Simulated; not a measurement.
# GeNHO+ (doublet): trial inputs and their diagnosis

2 inputs are run for GeNHO+ (doublet) as typed; the log has to tell whether the result can be used and what must change.

Method: the settings change from run to run; program: unnamed code, Gaussian basis.

## 1. What is computed

The geometry is a PBE0/def2-TZVP stationary point (not a proven minimum) of the parent state, kept for this charge and spin. No spin-orbit coupling is included. The filled d shell of Ge counts as core when cores are frozen.

4 atoms, charge 1, spin multiplicity 2.

Atoms are counted from 1 here; the program's logs count them from 0.

Bond lengths: Ge1–O2 1.893 Å, Ge1–H4 1.590 Å, O2–N3 1.176 Å. Angles: O2–Ge1–H4 85.1°, Ge1–O2–N3 171.0°.

## 2. Input 1

The input, in.yaml:

```yaml
crystal:
  periodic: [false, false, false]
  atoms:
    - {symbol: Ge, position_ang: [0.000000, -0.034402, 0.705336]}
    - {symbol: O, position_ang: [0.000000, 0.083408, -1.183652]}
    - {symbol: N, position_ang: [0.000000, -0.028781, -2.354015]}
    - {symbol: H, position_ang: [0.000000, 1.555244, 0.668777]}
basis:
  gaussian: {orbitals: 6-31G}
total_charge: 1
magnetization: {spin_polarized: false, initial_magnetization: 1}
correlation: {method: sc_nevpt2, electrons: valence, active_space: {window: {electrons: 3, orbitals: 3}, states: [{multiplicity: 2, weights: [1, 1]}], root: 2}}
```

On the command line:

```bash
$ dft run in.yaml --threads 1 --pin off --events-out ev --progress --plain --max-ram 2393MiB
```

Output:

```text
Error: the active space averages no state 2, counted from zero
```

Wall time 0.03 s (1 thread of Intel Xeon Platinum 8488C, shared host).

**Diagnosis.** The run was refused. The root asked for lies beyond the states averaged. Cure: average more states or name a lower root.

## 3. Input 2

The input, in.yaml:

```yaml
crystal:
  periodic: [false, false, false]
  atoms:
    - {symbol: Ge, position_ang: [0.000000, -0.034402, 0.705336]}
    - {symbol: O, position_ang: [0.000000, 0.083408, -1.183652]}
    - {symbol: N, position_ang: [0.000000, -0.028781, -2.354015]}
    - {symbol: H, position_ang: [0.000000, 1.555244, 0.668777]}
basis:
  gaussian: {orbitals: STO-3G}
total_charge: 1
magnetization: {spin_polarized: false, initial_magnetization: 1}
hamiltonian: {xc: {name: r2SCAN}}
correlation: {method: ccsd_t, frozen_orbitals: {Ge: 0}}
scf: {lower_state_search: full}
```

Launched as before.

Output:

```text
Functional definition: r2SCAN
  name "r2SCAN"
  cite "Furness, Kaplan, Ning, Perdew & Sun, J. Phys. Chem. Lett. 11, 8208 (2020) doi:10.1021/acs.jpclett.0c02405"
  cite "Furness, Kaplan, Ning, Perdew & Sun, J. Phys. Chem. Lett. 11, 9248 (2020) doi:10.1021/acs.jpclett.0c03077"
  parent r2scan
  parameter k0 = 0.174
  parameter k1 = 0.065
  parameter a1 = 4.9479
  exchange = r2scan_x(k0 = k0, k1 = k1, a1 = a1)
  correlation = r2scan_c
Error: "frozen_orbitals" has no count for O
```

It took 0.18 s on 1 thread of Intel Xeon Platinum 8488C, shared host.

**Diagnosis.** The run was refused. The frozen-orbital counts are incomplete or too large. To mend it, leave frozen_orbitals out, or give each element a count that its core has.

## 4. How the runs ended

```tsv
input	level	ended	cause	time
1	NEVPT2(3,3)/6-31G	refused	the root asked for lies beyond the states averaged	0.03 s
2	CCSD(T)/STO-3G	refused	the frozen-orbital counts are incomplete or too large	0.18 s
```

2 refused.
